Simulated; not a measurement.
# YSb: an energy map of one atom

This session takes YSb and sets out to map the energy of atom 2 (Sb) over a plane.

The COD entry's cell or inner coordinates are ideal or old and differ from later refinements, so a difference from it is no clean test against experiment.

Method: DFT r2SCAN, scalar-relativistic, plane waves, PAW.

## 1. The starting structure

It takes space group Fm-3m (No. 225, cubic). The conventional cell has a = 6.190 Å, b = 6.190 Å, c = 6.190 Å, α = 90.00°, β = 90.00°, γ = 90.00°. Y (site symmetry m-3m) has 6 Sb at 3.10 Å in its first shell of neighbours. Sb (site symmetry m-3m) is surrounded by 6 Y at 3.10 Å.

Structure file:

```xyz
2
Lattice="0.0000 3.0950 3.0950 3.0950 0.0000 3.0950 3.0950 3.0950 0.0000" Properties=species:S:1:pos:R:3 pbc="T T T"
Y     3.0950    3.0950    3.0950
Sb    0.0000    0.0000    0.0000
```

Source of the structure: the Crystallography Open Database.

## 2. Quick check of gap, pressure and forces

Input file input.yaml:

```yaml
crystal:
  lattice:
    - [0.0, 3.095, 3.095]
    - [3.095, 0.0, 3.095]
    - [3.095, 3.095, 0.0]
  atoms:
    - { symbol: "Y", position: [0.5, 0.5, 0.5] }
    - { symbol: Sb, position: [0.0, 0.0, 0.0] }
basis:
  ecutwfc: 500
kpoints:
  mp_grid: { grid: [6, 6, 6] }
hamiltonian:
  xc: r2scan
scf:
  occupations: { method: gaussian, width: 0.1 }
output:
  forces: true
  stress: true
  eigenvalues: true
```

Launch:

```sh
dft run input.yaml --threads 1 --pin off --max-ram 2560MiB --backend cpu --events-out ev --progress --plain --runs-dir out
```

Output, cut to the lines that bear on the results:

```text
Warning: RAYON_NUM_THREADS=1 ignored (pool sized by the plan → 1); use --threads N
[...]
Pseudopotentials: kind: paw
Pseudopotential: Y, paw, valence charge 11, recommended cutoff 500 eV (meta_gga), Y.paw
Pseudopotential: Sb, paw, valence charge 15, recommended cutoff 500 eV (meta_gga), Sb.paw
Functional definition: r2SCAN
[...]
Crystal: 2 atoms, lattice volume = 59.294 Å³
Basis set: ecut = 500 eV, 1459 PW (Γ), exchange–correlation on 128×128×128 points (64 copies of the dense FFT grid, shifted against one another)
Bands: 17, of which v1, the nominal top of the filled ones, is band 13 counted from 1 (12 counted from 0)
Symmetry: 48 space group operations
Space group: Fm-3m (ITA 225), of the structure as read, at distance tolerance 3.9e-5 Å
k-points: 16 of 216
[...]
SCF iter   1: F=—  HF=-10361.643665 eV  |F-HF|=—  |Δ(HF+E_count)|=         —  Δρ=6.74e-3  dr2=5.07e-2  dr2_τ=7.16e-3  ethr=1.77e-3  ⟨swp⟩=5.9  Hψ=1329  notcnv=0
[...]
SCF iter   7: F=-10361.668257 eV  HF=-10361.668257 eV  |F-HF|=6.37e-10  |Δ(HF+E_count)|=   4.36e-8  Δρ=2.61e-6  dr2=4.98e-9  dr2_τ=7.88e-11  ethr=3.85e-10  ⟨swp⟩=5.3  Hψ=1074  notcnv=0
[...]
SCF converged after 7 iterations
Free energy (F): -10361.668257 eV
[...]
E sigma→0 (E₀):  -10361.668114 eV
Entropy (-TS):   -0.000286 eV (-0.143 meV/atom)
Fermi energy:    9.914602 eV
[...]
--- Forces (eV/Å), atoms counted from 1 ---
  atom   1  Y      0.00000000    -0.00000000     0.00000000
  atom   2  Sb    -0.00000000     0.00000000     0.00000000
[...]
--- Stress (GPa, compression-positive) ---
        0.672590       0.000000      -0.000000
       -0.000000       0.672590       0.000000
       -0.000000      -0.000000       0.672590
  P = ⅓ Tr σ = 0.6726 GPa (6.726 kbar)
--- Band table (eV; the first three rows and the last of 16) ---
  k-point 0: bands = ["-34.4798", "-18.6440", "-18.6440", "-18.6065", "-18.6065", "-18.6065", "-13.7709", "-13.7709", "-13.7709", "-0.2741", "10.6533", "10.6533", "10.6533", "11.3333", "11.3333", "11.3333", "11.8345"]
[...]
```

Run time: 3.4 s. Hardware: 1 thread of Arm Neoverse V1, shared host; peak memory 0.44 GiB.

No relaxation comes first: the listed cell is the starting point.

## 3. Zero of energy

Reference values: F = -10361.6702 eV; pressure 0.60 GPa; largest force 0.000 eV/Å; gap on the mesh none (metal). It was computed beforehand with the settings of the runs below.

## 4. The scan: an energy map of one atom

Atom 2 (Sb) is moved by p along (1.000, 0.000, 0.000) and q along (0.000, 0.000, 1.000) (Å), all else fixed; its images in the other cells move with it. Points alike by symmetry are run once.

## 5. At p = -0.600, q = -0.600

Input file input.yaml:

```yaml
crystal:
  lattice:
    - [0.0, 3.095, 3.095]
    - [3.095, 0.0, 3.095]
    - [3.095, 3.095, 0.0]
  atoms:
    - { symbol: "Y", position: [0.5, 0.5, 0.5] }
    - { symbol: Sb, position: [0.0, -0.1938610662, 0.0] }
basis:
  ecutwfc: 500
kpoints:
  mp_grid: { grid: [14, 14, 14] }
hamiltonian:
  xc: r2scan
scf:
  occupations: { method: gaussian, width: 0.15 }
output:
  forces: true
  stress: true
  eigenvalues: true
```

Launch:

```sh
dft run input.yaml --threads 1 --pin off --max-ram 2560MiB --backend cpu --events-out ev --progress --plain --runs-dir out
```

Output, cut to the lines that bear on the results:

```text
Warning: RAYON_NUM_THREADS=1 ignored (pool sized by the plan → 1); use --threads N
[...]
[... 4 set-up lines as earlier in the session ...]
[...]
Crystal: 2 atoms, lattice volume = 59.294 Å³
Basis set: ecut = 500 eV, 1459 PW (Γ), exchange–correlation on 128×128×128 points (64 copies of the dense FFT grid, shifted against one another)
Bands: 17, of which v1, the nominal top of the filled ones, is band 13 counted from 1 (12 counted from 0)
Symmetry: 4 space group operations
Space group: Imm2 (ITA 44), of the structure as read, at distance tolerance 3.9e-5 Å
k-points: 428 of 2744 (time reversal used)
[...]
SCF iter   1: F=—  HF=-10359.609402 eV  |F-HF|=—  |Δ(HF+E_count)|=         —  Δρ=5.65e-3  dr2=3.02e-2  dr2_τ=1.66e-2  ethr=1.77e-3  ⟨swp⟩=5.7  Hψ=36981  notcnv=0
[...]
SCF iter   7: F=-10359.653914 eV  HF=-10359.653914 eV  |F-HF|=1.00e-8  |Δ(HF+E_count)|=   8.03e-8  Δρ=4.44e-6  dr2=7.50e-9  dr2_τ=9.19e-10  ethr=3.85e-10  ⟨swp⟩=6.4  Hψ=34132  notcnv=0
[...]
SCF converged after 7 iterations
Free energy (F): -10359.653914 eV
[...]
E sigma→0 (E₀):  -10359.653914 eV
Fermi energy:    10.116913 eV
[...]
--- Forces (eV/Å), atoms counted from 1 ---
  atom   1  Y     -3.66635528     0.00000000    -3.66635528
  atom   2  Sb     3.66643805     0.00000000     3.66643805
[...]
--- Stress (GPa, compression-positive) ---
       24.965428       0.000000     -13.610351
        0.000000      -2.319841       0.000000
      -13.610351       0.000000      24.965428
  P = ⅓ Tr σ = 15.8703 GPa (158.703 kbar)
--- Band table (eV; the first three rows and the last of 428) ---
  k-point 0: bands = ["-34.2532", "-18.9533", "-18.8811", "-18.8014", "-18.7977", "-18.7944", "-13.6594", "-13.6037", "-13.5733", "-0.3234", "8.5823", "8.9990", "9.1136", "11.1130", "12.0725", "13.6480", "13.9141"]
[...]
```

Run time: 100 s. Hardware: 1 thread of Arm Neoverse V1, shared host; peak memory 0.89 GiB.

## 6. At p = -0.600, q = 0.000

Changes to input.yaml since step 5:

```diff
@@ -7,3 +7,3 @@
     - { symbol: "Y", position: [0.5, 0.5, 0.5] }
-    - { symbol: Sb, position: [0.0, -0.1938610662, 0.0] }
+    - { symbol: Sb, position: [0.0969305331, -0.0969305331, -0.0969305331] }
 basis:
```

Launch:

```sh
dft run input.yaml --threads 1 --pin off --max-ram 2560MiB --backend cpu --events-out ev --progress --plain --runs-dir out
```

Output, cut to the lines that bear on the results:

```text
Warning: RAYON_NUM_THREADS=1 ignored (pool sized by the plan → 1); use --threads N
[...]
[... 4 set-up lines as earlier in the session ...]
[...]
Crystal: 2 atoms, lattice volume = 59.294 Å³
Basis set: ecut = 500 eV, 1459 PW (Γ), exchange–correlation on 128×128×128 points (64 copies of the dense FFT grid, shifted against one another)
Bands: 17, of which v1, the nominal top of the filled ones, is band 13 counted from 1 (12 counted from 0)
Symmetry: 8 space group operations
Space group: I4mm (ITA 107), of the structure as read, at distance tolerance 3.9e-5 Å
k-points: 244 of 2744 (time reversal used)
[...]
SCF iter   1: F=—  HF=-10360.310774 eV  |F-HF|=—  |Δ(HF+E_count)|=         —  Δρ=5.89e-3  dr2=3.48e-2  dr2_τ=1.34e-2  ethr=1.77e-3  ⟨swp⟩=5.8  Hψ=20836  notcnv=0
[...]
SCF iter   7: F=-10360.348165 eV  HF=-10360.348165 eV  |F-HF|=7.80e-9  |Δ(HF+E_count)|=   1.22e-7  Δρ=4.57e-6  dr2=1.92e-8  dr2_τ=4.47e-10  ethr=3.85e-10  ⟨swp⟩=5.8  Hψ=17385  notcnv=0
[...]
SCF converged after 7 iterations
Free energy (F): -10360.348165 eV
[...]
E sigma→0 (E₀):  -10360.347957 eV
Entropy (-TS):   -0.000416 eV (-0.208 meV/atom)
Fermi energy:    9.848596 eV
[...]
--- Forces (eV/Å), atoms counted from 1 ---
  atom   1  Y     -5.98862358    -0.00000000     0.00000000
  atom   2  Sb     5.98855998    -0.00000000     0.00000000
[...]
--- Stress (GPa, compression-positive) ---
       33.090562       0.000000       0.000000
        0.000000      -1.049408       0.000000
        0.000000       0.000000      -1.049408
  P = ⅓ Tr σ = 10.3306 GPa (103.306 kbar)
--- Band table (eV; the first three rows and the last of 244) ---
  k-point 0: bands = ["-34.3566", "-18.8937", "-18.7588", "-18.7588", "-18.7306", "-18.7014", "-13.7650", "-13.6520", "-13.6520", "-0.2609", "9.2491", "9.2491", "9.3558", "11.4618", "11.9733", "12.9782", "12.9782"]
[...]
```

Run time: 55 s. Hardware: 1 thread of Arm Neoverse V1, shared host; peak memory 0.69 GiB.

## 7. At p = -0.600, q = -0.300

Changes to input.yaml since step 6:

```diff
@@ -7,3 +7,3 @@
     - { symbol: "Y", position: [0.5, 0.5, 0.5] }
-    - { symbol: Sb, position: [0.0969305331, -0.0969305331, -0.0969305331] }
+    - { symbol: Sb, position: [0.0484652666, -0.1453957997, -0.0484652666] }
 basis:
```

Launch:

```sh
dft run input.yaml --threads 1 --pin off --max-ram 2560MiB --backend cpu --events-out ev --progress --plain --runs-dir out
```

Output, cut to the lines that bear on the results:

```text
Warning: RAYON_NUM_THREADS=1 ignored (pool sized by the plan → 1); use --threads N
[...]
[... 4 set-up lines as earlier in the session ...]
[...]
Crystal: 2 atoms, lattice volume = 59.294 Å³
Basis set: ecut = 500 eV, 1459 PW (Γ), exchange–correlation on 128×128×128 points (64 copies of the dense FFT grid, shifted against one another)
Bands: 17, of which v1, the nominal top of the filled ones, is band 13 counted from 1 (12 counted from 0)
Symmetry: 2 space group operations
Space group: Cm (ITA 8), of the structure as read, at distance tolerance 3.9e-5 Å
k-points: 744 of 2744 (time reversal used)
[...]
SCF iter   1: F=—  HF=-10360.213491 eV  |F-HF|=—  |Δ(HF+E_count)|=         —  Δρ=5.81e-3  dr2=3.34e-2  dr2_τ=1.36e-2  ethr=1.77e-3  ⟨swp⟩=5.8  Hψ=63877  notcnv=0
[...]
SCF iter   7: F=-10360.251904 eV  HF=-10360.251904 eV  |F-HF|=9.31e-9  |Δ(HF+E_count)|=   1.11e-7  Δρ=4.34e-6  dr2=7.19e-9  dr2_τ=7.08e-10  ethr=3.85e-10  ⟨swp⟩=6.1  Hψ=56634  notcnv=0
[...]
SCF converged after 7 iterations
Free energy (F): -10360.251904 eV
[...]
E sigma→0 (E₀):  -10360.251904 eV
Entropy (-TS):   -0.000000 eV (-0.000 meV/atom)
Fermi energy:    9.984646 eV
[...]
--- Forces (eV/Å), atoms counted from 1 ---
  atom   1  Y     -5.41659124     0.00000000    -0.82256572
  atom   2  Sb     5.41668428     0.00000000     0.82260947
[...]
--- Stress (GPa, compression-positive) ---
       30.535310       0.000000      -6.316196
        0.000000      -1.356350       0.000000
       -6.316196       0.000000       4.910348
  P = ⅓ Tr σ = 11.3631 GPa (113.631 kbar)
--- Band table (eV; the first three rows and the last of 744) ---
  k-point 0: bands = ["-34.3259", "-18.8944", "-18.7771", "-18.7640", "-18.7462", "-18.7166", "-13.7298", "-13.6341", "-13.6320", "-0.2809", "9.0067", "9.2308", "9.2566", "11.3145", "11.9496", "13.2068", "13.5436"]
[...]
```

It took 2.9 min on 1 thread of Arm Neoverse V1, shared host; peak memory 1.2 GiB.

## 8. At p = -0.300, q = 0.000

Changes to input.yaml since step 7:

```diff
@@ -7,3 +7,3 @@
     - { symbol: "Y", position: [0.5, 0.5, 0.5] }
-    - { symbol: Sb, position: [0.0484652666, -0.1453957997, -0.0484652666] }
+    - { symbol: Sb, position: [0.0484652666, -0.0484652666, -0.0484652666] }
 basis:
@@ -20 +20,5 @@
   eigenvalues: true
+  write_density: true
+  write_potential: true
+  elf: true
+  volumetric_format: npy
```

Launch:

```sh
dft run input.yaml --threads 1 --pin off --max-ram 2560MiB --backend cpu --events-out ev --progress --plain --runs-dir out
```

Output, cut to the lines that bear on the results:

```text
[...]
SCF converged after 7 iterations
Free energy (F): -10361.425069 eV
[...]
E sigma→0 (E₀):  -10361.424487 eV
Entropy (-TS):   -0.001164 eV (-0.582 meV/atom)
Fermi energy:    10.107488 eV
[...]
--- Forces (eV/Å), atoms counted from 1 ---
  atom   1  Y     -1.81125681    -0.00000000     0.00000000
  atom   2  Sb     1.81118666    -0.00000000     0.00000000
[...]
--- Stress (GPa, compression-positive) ---
        7.751098       0.000000       0.000000
        0.000000       0.214095       0.000000
        0.000000       0.000000       0.214095
  P = ⅓ Tr σ = 2.7264 GPa (27.264 kbar)
--- Band table (eV; the first three rows and the last of 244) ---
  k-point 0: bands = ["-34.4438", "-18.6845", "-18.6596", "-18.6312", "-18.6312", "-18.6243", "-13.7581", "-13.7405", "-13.7405", "-0.2762", "10.0173", "10.0537", "10.0537", "11.3672", "11.8710", "11.9976", "11.9976"]
[...]
```

It took 73 s on 1 thread of Arm Neoverse V1, shared host; peak memory 0.68 GiB.

The maps below are laid out on this run's own conventional cell (a, b, c = 4.377, 4.377, 6.190 Å).

Density in a lattice plane of the grid's cell (edges 4.38 and 6.19 Å, at 0.000 of the third edge), which holds Y and Sb.

Values in e/Å³, 12 rows by 8 columns:
```
17.06  3.63  0.43  0.13  0.07  0.13  0.43  3.61
 1.77  0.79  0.27  0.09  0.05  0.09  0.27  0.79
 0.42  0.30  0.14  0.06  0.04  0.06  0.14  0.30
 0.61  0.31  0.09  0.04  0.04  0.04  0.09  0.31
 3.07  1.60  0.19  0.06  0.05  0.06  0.19  1.60
 3.00  2.91  0.36  0.07  0.07  0.07  0.36  2.91
 3.16  1.60  0.20  0.07  0.07  0.07  0.20  1.60
 0.55  0.25  0.07  0.05  0.05  0.05  0.07  0.25
 0.13  0.10  0.06  0.04  0.04  0.04  0.06  0.10
 0.27  0.20  0.11  0.05  0.04  0.05  0.11  0.20
 1.18  0.61  0.23  0.09  0.05  0.09  0.23  0.61
13.59  3.00  0.41  0.13  0.07  0.13  0.41  3.00
```
Columns run along the first of these edges and rows up along the second, over one cell in 8 and 12 even steps from the bottom left corner. Atoms in the plane (fractional): Y at (0.00, 0.50), Sb at (0.00, 0.95).

ELF in the same plane.

Ten even steps from ' ' (0.00) to '@' (0.88):
```
    ..--++##**--::--**##++--..  
    ..--++##**--..--**##++--..  
..::--==**##++::..::++##**==--::
==++++**##**==......==**##**++++
****####**==::..  ..::==**####**
----::::::....      ....::::::--
**++--..                  ..--++
@@@@%%==..    ......    ..==%%@@
##%%@@%%::    ......    ::%%@@%%
--**@@%%--    ..::..    --%%@@**
##%%@@##::    ..::..    ::##@@%%
@@@@%%==..    ......    ..==%%@@
%%##==..      ......      ..==##
::::..          ..          ..::
::::::::....          ....::::::
##****++==::..      ..::==++****
**######**++::..  ..::++**######
====++**##**==::..::==**##**++==
..::--==**##++--..--++##**==--::
    ..--++##**--::--**##++--..  
```
Columns run along the first of these edges and rows up along the second, over one cell in 16 and 20 even steps from the bottom left corner. Atoms in the plane (fractional): Y at (0.00, 0.50), Sb at (0.00, 0.95).

Both are smooth fields of the valence electrons: close to the nuclei they are not physical.

Outside the cores ELF peaks at 0.69 beside Sb, off the lines to its neighbours, 1.4 Å from Sb.

(Part 1 of 2 ends here.)
